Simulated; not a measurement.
# GeH2+ (doublet): the correlation ladder, cc-pVTZ

How much of the correlation energy of GeH2+ (doublet) does each wave-function method recover here?

The runs use an electronic-structure code, Gaussian basis; cc-pVTZ, core rule «outside noble gas», up to 14 orbitals frozen.

The runs, in order: UHF; CCSD(T) on ROHF; CCSD(T) on UHF; BCCD(T) on ROHF; CISD; CCSDT(Q) on ROHF; CCSDT(Q) on UHF; CASSCF and MRCISD+Q, 5 electrons in 6 orbitals; CASSCF and NEVPT4(SD), 5 electrons in 6 orbitals; CASSCF and NEVPT2, 5 electrons in 6 orbitals.

16 further runs of the same task are left out: 4 for a known fault of the program, 3 that didn't finish, 9 set aside as unsound or not needed.

## (1) The system

The geometry is a PBE0/def2-TZVP stationary point (not a proven minimum). No spin-orbit coupling is included. The filled d shell of Ge may be among the frozen orbitals whatever the setting's name suggests; the logs give the count.

3 atoms, charge 1, spin multiplicity 2.

Atoms are counted from 1 here; the program's logs count them from 0.

Bond lengths: Ge1–H2 1.552 Å, Ge1–H3 1.552 Å. Angles: H2–Ge1–H3 120.9°.

As a file:

| atom | x (Å) | y (Å) | z (Å) |
| --- | --- | --- | --- |
| Ge1 | 0.0000 | -0.0207 | 0.0000 |
| H2 | 0.0000 | 0.7445 | -1.3499 |
| H3 | 0.0000 | 0.7445 | 1.3499 |

In the tables R marks a restricted open-shell determinant and U an unrestricted one; 'valence' is the active space of 5 electrons in 6 orbitals; energies count from the table's Hartree-Fock row.

## (2) UHF

in.yaml

```yaml
crystal:
  periodic: [false, false, false]
  atoms:
    - {symbol: Ge, position_ang: [0.000000, -0.020660, 0.000000]}
    - {symbol: H, position_ang: [0.000000, 0.744460, -1.349862]}
    - {symbol: H, position_ang: [0.000000, 0.744460, 1.349862]}
basis:
  gaussian: {orbitals: cc-pVTZ}
total_charge: 1
magnetization: {spin_polarized: true, initial_magnetization: 1}
hamiltonian: {xc: hf}
output: {orbitals: {seedname: orbitals}}
```

Started as:

```sh
dft run in.yaml --threads 1 --pin off --events-out ev --progress --plain --max-ram 2393MiB
```

What it wrote:

```text
Functional definition: HF
  name "HF"
  cite "Fock, Z. Phys. 61, 126 (1930) doi:10.1007/BF01340294"
  parent pbe
  exchange = exact_x
  correlation = 0
587 factors; their error is unknown
mean field evaluation 1: about -56495.6022 eV, gradient 6.7e0 eV
mean field evaluation 2: about -56496.0519 eV, gradient 2.3e0 eV
mean field evaluation 4: about -56496.1273 eV, gradient 2.6e-1 eV
mean field evaluation 8: about -56496.9690 eV, gradient 8.1e-2 eV
mean field -56496.96905891 eV, -2076.2253178940 hartree, gradient 1.7e-5 eV, S^2 0.758063; 0 other end points of the search recorded, 0 dependent functions left out
reference -56496.96905891 eV, -2076.2253178940 hartree; 17, 16 occupied and 54, 55 virtual orbitals, 587 factors
Total energy: -56496.96905891 eV, -2076.2253178940 hartree
```

Wall time 0.51 s (1 thread of Arm Neoverse V2, shared host).

From the report: ⟨S²⟩ of the determinant 0.758 (pure doublet: 0.75).

## (3) CCSD(T) on ROHF

in.yaml: that of step 2 with these lines changed.

```diff
@@ -9,4 +9,4 @@
 total_charge: 1
-magnetization: {spin_polarized: true, initial_magnetization: 1}
-hamiltonian: {xc: hf}
-output: {orbitals: {seedname: orbitals}}
+magnetization: {spin_polarized: false, initial_magnetization: 1}
+correlation: {method: ccsd_t, electrons: outside_noble_gas}
+output: {forces: true}
```

Launched as before.

What it wrote:

```text
Functional definition: HF
  name "HF"
  cite "Fock, Z. Phys. 61, 126 (1930) doi:10.1007/BF01340294"
  parent pbe
  exchange = exact_x
  correlation = 0
433 factors; integrals over basis functions are off by at most 5.0e-4 eV
mean field evaluation 1: about -56496.4357 eV, gradient 7.9e0 eV
mean field evaluation 2: about -56496.4356 eV, gradient 7.9e0 eV
mean field evaluation 4: about -56496.8976 eV, gradient 7.7e-1 eV
mean field evaluation 8: about -56496.9049 eV, gradient 4.0e-4 eV
mean field evaluation 16: about -56496.9049 eV, gradient 2.1e-6 eV
mean field evaluation 32: about -56494.6427 eV, gradient 1.4e-1 eV
mean field -56496.90490282 eV, -2076.2229602009 hartree, gradient 2.1e-6 eV, S^2 0.750000; 1 other end points of the search recorded, 0 dependent functions left out
determinant -56496.90490282 eV, -2076.2229602009 hartree, with singles and doubles -56499.54488219 eV, -2076.3199776536 hartree
determinant -56494.64274185 eV, -2076.1398273187 hartree, with singles and doubles -56497.63800946 eV, -2076.2499013731 hartree
14 core orbitals not correlated: weight in the atoms' cores, before any rotation towards them, 1.000 or more for the frozen orbitals, at most 0.000 for the correlated occupied ones
reference -56496.90490282 eV, -2076.2229602009 hartree; 3, 2 occupied and 54, 55 virtual orbitals, 433 factors
second order -2.00299207 eV of doubles, -0.03107529 eV of singles
cycle   1  -2.55712684 eV  change   -1.8e-1 eV  update   1.7e-2
cycle   2  -2.56333840 eV  change   -6.2e-3 eV  update   4.4e-3
cycle   3  -2.56604387 eV  change   -2.7e-3 eV  update   1.6e-3
cycle   4  -2.56712957 eV  change   -1.1e-3 eV  update   4.9e-4
cycle   5  -2.56731965 eV  change   -1.9e-4 eV  update   1.8e-4
cycle   6  -2.56737788 eV  change   -5.8e-5 eV  update   7.1e-5
cycle   7  -2.56739394 eV  change   -1.6e-5 eV  update   2.2e-5
cycle   8  -2.56739205 eV  change    1.9e-6 eV  update   6.6e-6
cycle   9  -2.56739000 eV  change    2.0e-6 eV  update   2.2e-6
cycle  10  -2.56738989 eV  change    1.1e-7 eV  update   7.9e-7
perturbative correction -0.05249075 eV, -0.0019289996 hartree
the calculation of the forces begins
Total energy: -56499.52478346 eV, -2076.3192390387 hartree
Atom 0 at     0.000000    -0.020660     0.000000 Å, force    -0.000000    -0.005487    -0.000000 eV/Å
Atom 1 at     0.000000     0.744460    -1.349862 Å, force     0.000000     0.002744     0.000275 eV/Å
Atom 2 at     0.000000     0.744460     1.349862 Å, force     0.000000     0.002744    -0.000275 eV/Å
Dipole moment:     0.000000     0.057429     0.000000 e Å
```

Wall time 4.8 s (1 thread of Arm Neoverse V2, shared host).

From the report: correlation -2.6199 eV; T1 0.021; largest double amplitude 0.05.

## (4) CCSD(T) on UHF

in.yaml: that of step 3 with these lines changed.

```diff
@@ -9,3 +9,3 @@
 total_charge: 1
-magnetization: {spin_polarized: false, initial_magnetization: 1}
+magnetization: {spin_polarized: true, initial_magnetization: 1}
 correlation: {method: ccsd_t, electrons: outside_noble_gas}
```

The command is unchanged.

What it wrote:

```text
Functional definition: HF
  name "HF"
  cite "Fock, Z. Phys. 61, 126 (1930) doi:10.1007/BF01340294"
  parent pbe
  exchange = exact_x
  correlation = 0
433 factors; integrals over basis functions are off by at most 5.0e-4 eV
mean field evaluation 1: about -56496.4444 eV, gradient 6.8e0 eV
mean field evaluation 2: about -56496.4443 eV, gradient 6.8e0 eV
mean field evaluation 4: about -56496.9604 eV, gradient 8.4e-1 eV
mean field evaluation 8: about -56496.9697 eV, gradient 1.0e-3 eV
mean field evaluation 16: about -56496.9697 eV, gradient 3.0e-6 eV
mean field evaluation 32: about -56494.8054 eV, gradient 4.3e-1 eV
mean field -56496.96971924 eV, -2076.2253421604 hartree, gradient 3.0e-6 eV, S^2 0.758063; 1 other end points of the search recorded, 0 dependent functions left out
determinant -56496.96971924 eV, -2076.2253421604 hartree, with singles and doubles -56499.55303488 eV, -2076.3202772593 hartree
determinant -56494.81259056 eV, -2076.1460691436 hartree, with singles and doubles -56497.62803061 eV, -2076.2495346573 hartree
14 core orbitals not correlated: weight in the atoms' cores, before any rotation towards them, 1.000 or more for the frozen orbitals, at most 0.000 for the correlated occupied ones
reference -56496.96971924 eV, -2076.2253421604 hartree; 3, 2 occupied and 54, 55 virtual orbitals, 433 factors
second order -1.97923063 eV of doubles, -0.00000000 eV of singles
cycle   1  -2.50073308 eV  change   -1.9e-1 eV  update   1.7e-2
cycle   2  -2.50647526 eV  change   -5.7e-3 eV  update   4.4e-3
cycle   3  -2.50915690 eV  change   -2.7e-3 eV  update   1.6e-3
cycle   4  -2.51025168 eV  change   -1.1e-3 eV  update   4.8e-4
cycle   5  -2.51041927 eV  change   -1.7e-4 eV  update   1.6e-4
cycle   6  -2.51045981 eV  change   -4.1e-5 eV  update   6.1e-5
cycle   7  -2.51047538 eV  change   -1.6e-5 eV  update   2.0e-5
cycle   8  -2.51047484 eV  change    5.5e-7 eV  update   6.2e-6
cycle   9  -2.51047390 eV  change    9.4e-7 eV  update   2.1e-6
cycle  10  -2.51047410 eV  change   -2.0e-7 eV  update   8.4e-7
perturbative correction -0.05083484 eV, -0.0018681459 hartree
the calculation of the forces begins
Total energy: -56499.53102817 eV, -2076.3194685278 hartree
Atom 0 at     0.000000    -0.020660     0.000000 Å, force     0.000000    -0.004706    -0.000000 eV/Å
Atom 1 at     0.000000     0.744460    -1.349862 Å, force    -0.000000     0.002353     0.002961 eV/Å
Atom 2 at     0.000000     0.744460     1.349862 Å, force    -0.000000     0.002353    -0.002961 eV/Å
Dipole moment:    -0.000000     0.056743     0.000000 e Å
```

Run time: 4.8 s. Hardware: 1 thread of Arm Neoverse V2, shared host.

From the report: ⟨S²⟩ of the determinant 0.758 (pure doublet: 0.75); correlation -2.5613 eV; T1 0.014; largest double amplitude 0.05.

## (5) BCCD(T) on ROHF

in.yaml: that of step 4 with these lines changed.

```diff
@@ -9,4 +9,3 @@
 total_charge: 1
-magnetization: {spin_polarized: true, initial_magnetization: 1}
-correlation: {method: ccsd_t, electrons: outside_noble_gas}
-output: {forces: true}
+magnetization: {spin_polarized: false, initial_magnetization: 1}
+correlation: {method: bccd_t, electrons: outside_noble_gas}
```

Same command.

What it wrote:

```text
Functional definition: HF
  name "HF"
  cite "Fock, Z. Phys. 61, 126 (1930) doi:10.1007/BF01340294"
  parent pbe
  exchange = exact_x
  correlation = 0
433 factors; integrals over basis functions are off by at most 5.0e-4 eV
mean field evaluation 1: about -56496.4357 eV, gradient 7.9e0 eV
mean field evaluation 2: about -56496.4356 eV, gradient 7.9e0 eV
mean field evaluation 4: about -56496.8976 eV, gradient 7.7e-1 eV
mean field evaluation 8: about -56496.9049 eV, gradient 4.0e-4 eV
mean field evaluation 16: about -56496.9049 eV, gradient 2.1e-6 eV
mean field evaluation 32: about -56494.6427 eV, gradient 1.4e-1 eV
mean field -56496.90490282 eV, -2076.2229602009 hartree, gradient 2.1e-6 eV, S^2 0.750000; 1 other end points of the search recorded, 0 dependent functions left out
determinant -56496.90490282 eV, -2076.2229602009 hartree, with singles and doubles -56499.54488219 eV, -2076.3199776536 hartree
determinant -56494.64274185 eV, -2076.1398273187 hartree, with singles and doubles -56497.63800946 eV, -2076.2499013731 hartree
14 core orbitals not correlated: weight in the atoms' cores, before any rotation towards them, 1.000 or more for the frozen orbitals, at most 0.000 for the correlated occupied ones
reference -56496.90490282 eV, -2076.2229602009 hartree; 3, 2 occupied and 54, 55 virtual orbitals, 433 factors
second order -2.00299207 eV of doubles, -0.03107529 eV of singles
cycle   1  -2.56012241 eV  change   -1.9e-1 eV  update   1.7e-2
cycle   2  -2.56498336 eV  change   -4.9e-3 eV  update   4.8e-3
cycle   3  -2.56640457 eV  change   -1.4e-3 eV  update   2.0e-3
cycle   4  -2.56717238 eV  change   -7.7e-4 eV  update   7.2e-4
cycle   5  -2.56720946 eV  change   -3.7e-5 eV  update   2.7e-4
cycle   6  -2.56721458 eV  change   -5.1e-6 eV  update   9.1e-5
cycle   7  -2.56722270 eV  change   -8.1e-6 eV  update   2.6e-5
cycle   8  -2.56722347 eV  change   -7.7e-7 eV  update   9.1e-6
cycle   9  -2.56722191 eV  change    1.6e-6 eV  update   3.2e-6
perturbative correction -0.05297575 eV, -0.0019468231 hartree
Total energy: -56499.52510048 eV, -2076.3192506890 hartree
```

Run time: 2.2 s. Hardware: 1 thread of Arm Neoverse V2, shared host.

From the report: correlation -2.6202 eV; largest double amplitude 0.05.

## (6) CISD

in.yaml: that of step 5 with these lines changed.

```diff
@@ -10,2 +10,2 @@
 magnetization: {spin_polarized: false, initial_magnetization: 1}
-correlation: {method: bccd_t, electrons: outside_noble_gas}
+correlation: {active_space: {ras: {orbitals: [2, 1, 54], electrons: 5, max_holes: 2, max_particles: 2}, fixed_orbitals: true}}
```

Launched as before.

What it wrote:

```text
Functional definition: HF
  name "HF"
  cite "Fock, Z. Phys. 61, 126 (1930) doi:10.1007/BF01340294"
  parent pbe
  exchange = exact_x
  correlation = 0
433 factors; integrals over basis functions are off by at most 5.0e-4 eV
mean field evaluation 1: about -56496.4357 eV, gradient 7.9e0 eV
mean field evaluation 2: about -56496.4356 eV, gradient 7.9e0 eV
mean field evaluation 4: about -56496.8976 eV, gradient 7.7e-1 eV
mean field evaluation 8: about -56496.9049 eV, gradient 4.0e-4 eV
mean field -56496.90490282 eV, -2076.2229602009 hartree, gradient 2.1e-6 eV, S^2 0.750000; 0 other end points of the search recorded, 0 dependent functions left out
reference -56496.90490282 eV, -2076.2229602009 hartree; 17, 16 occupied and 54, 55 virtual orbitals, 433 factors
state -56499.41593587 eV, -2076.3152389638 hartree
Total energy: -56499.41593587 eV, -2076.3152389638 hartree
```

Wall time 1.4 s (1 thread of Arm Neoverse V2, shared host).

From the report: 9,015 determinants.

## (7) CCSDT(Q) on ROHF

in.yaml: that of step 6 with these lines changed.

```diff
@@ -10,2 +10,2 @@
 magnetization: {spin_polarized: false, initial_magnetization: 1}
-correlation: {active_space: {ras: {orbitals: [2, 1, 54], electrons: 5, max_holes: 2, max_particles: 2}, fixed_orbitals: true}}
+correlation: {method: ccsdt_q, electrons: outside_noble_gas}
```

Launched as before.

What it wrote:

```text
Functional definition: HF
  name "HF"
  cite "Fock, Z. Phys. 61, 126 (1930) doi:10.1007/BF01340294"
  parent pbe
  exchange = exact_x
  correlation = 0
800 factors; integrals over basis functions are off by at most 1.3e-7 eV
mean field evaluation 1: about -56496.4344 eV, gradient 7.9e0 eV
mean field evaluation 2: about -56496.4352 eV, gradient 7.9e0 eV
mean field evaluation 4: about -56496.8975 eV, gradient 7.7e-1 eV
mean field evaluation 8: about -56496.9049 eV, gradient 4.0e-4 eV
mean field evaluation 16: about -56496.9049 eV, gradient 2.0e-6 eV
mean field evaluation 32: about -56494.6428 eV, gradient 6.6e-3 eV
mean field -56496.90491848 eV, -2076.2229607767 hartree, gradient 2.0e-6 eV, S^2 0.750000; 1 other end points of the search recorded, 0 dependent functions left out
determinant -56496.90491848 eV, -2076.2229607767 hartree, with singles and doubles -56499.54491156 eV, -2076.3199787326 hartree
determinant -56494.64275743 eV, -2076.1398278914 hartree, with singles and doubles -56497.63803954 eV, -2076.2499024786 hartree
14 core orbitals not correlated: weight in the atoms' cores, before any rotation towards them, 1.000 or more for the frozen orbitals, at most 0.000 for the correlated occupied ones
reference -56496.90491848 eV, -2076.2229607767 hartree; 3, 2 occupied and 54, 55 virtual orbitals, 800 factors
second order -2.00300801 eV of doubles, -0.03107533 eV of singles
cycle   1  -2.39401741 eV  change   -3.6e-1 eV  update   5.2e-2
cycle   2  -2.62104551 eV  change   -2.3e-1 eV  update   2.5e-2
cycle   3  -2.62882544 eV  change   -7.8e-3 eV  update   8.0e-3
cycle   4  -2.63459227 eV  change   -5.8e-3 eV  update   3.7e-3
cycle   5  -2.63486751 eV  change   -2.8e-4 eV  update   1.1e-3
cycle   6  -2.63432937 eV  change    5.4e-4 eV  update   4.0e-4
cycle   7  -2.63446597 eV  change   -1.4e-4 eV  update   1.5e-4
cycle   8  -2.63454573 eV  change   -8.0e-5 eV  update   5.4e-5
cycle   9  -2.63450579 eV  change    4.0e-5 eV  update   2.2e-5
cycle  10  -2.63450737 eV  change   -1.6e-6 eV  update   7.5e-6
cycle  11  -2.63450805 eV  change   -6.8e-7 eV  update   2.6e-6
cycle  12  -2.63450835 eV  change   -3.0e-7 eV  update   8.5e-7
cycle  13  -2.63450790 eV  change    4.5e-7 eV  update   3.8e-7
cycle  14  -2.63450760 eV  change    2.9e-7 eV  update   1.4e-7
perturbative correction -0.00079665 eV, -0.0000292762 hartree
Total energy: -56499.54022273 eV, -2076.3198064216 hartree
```

Wall time 22 s (1 thread of Arm Neoverse V2, shared host); peak memory 0.4 GiB.

From the report: correlation -2.6353 eV; T1 0.022; largest double amplitude 0.06.

[end of part 1 of 2]
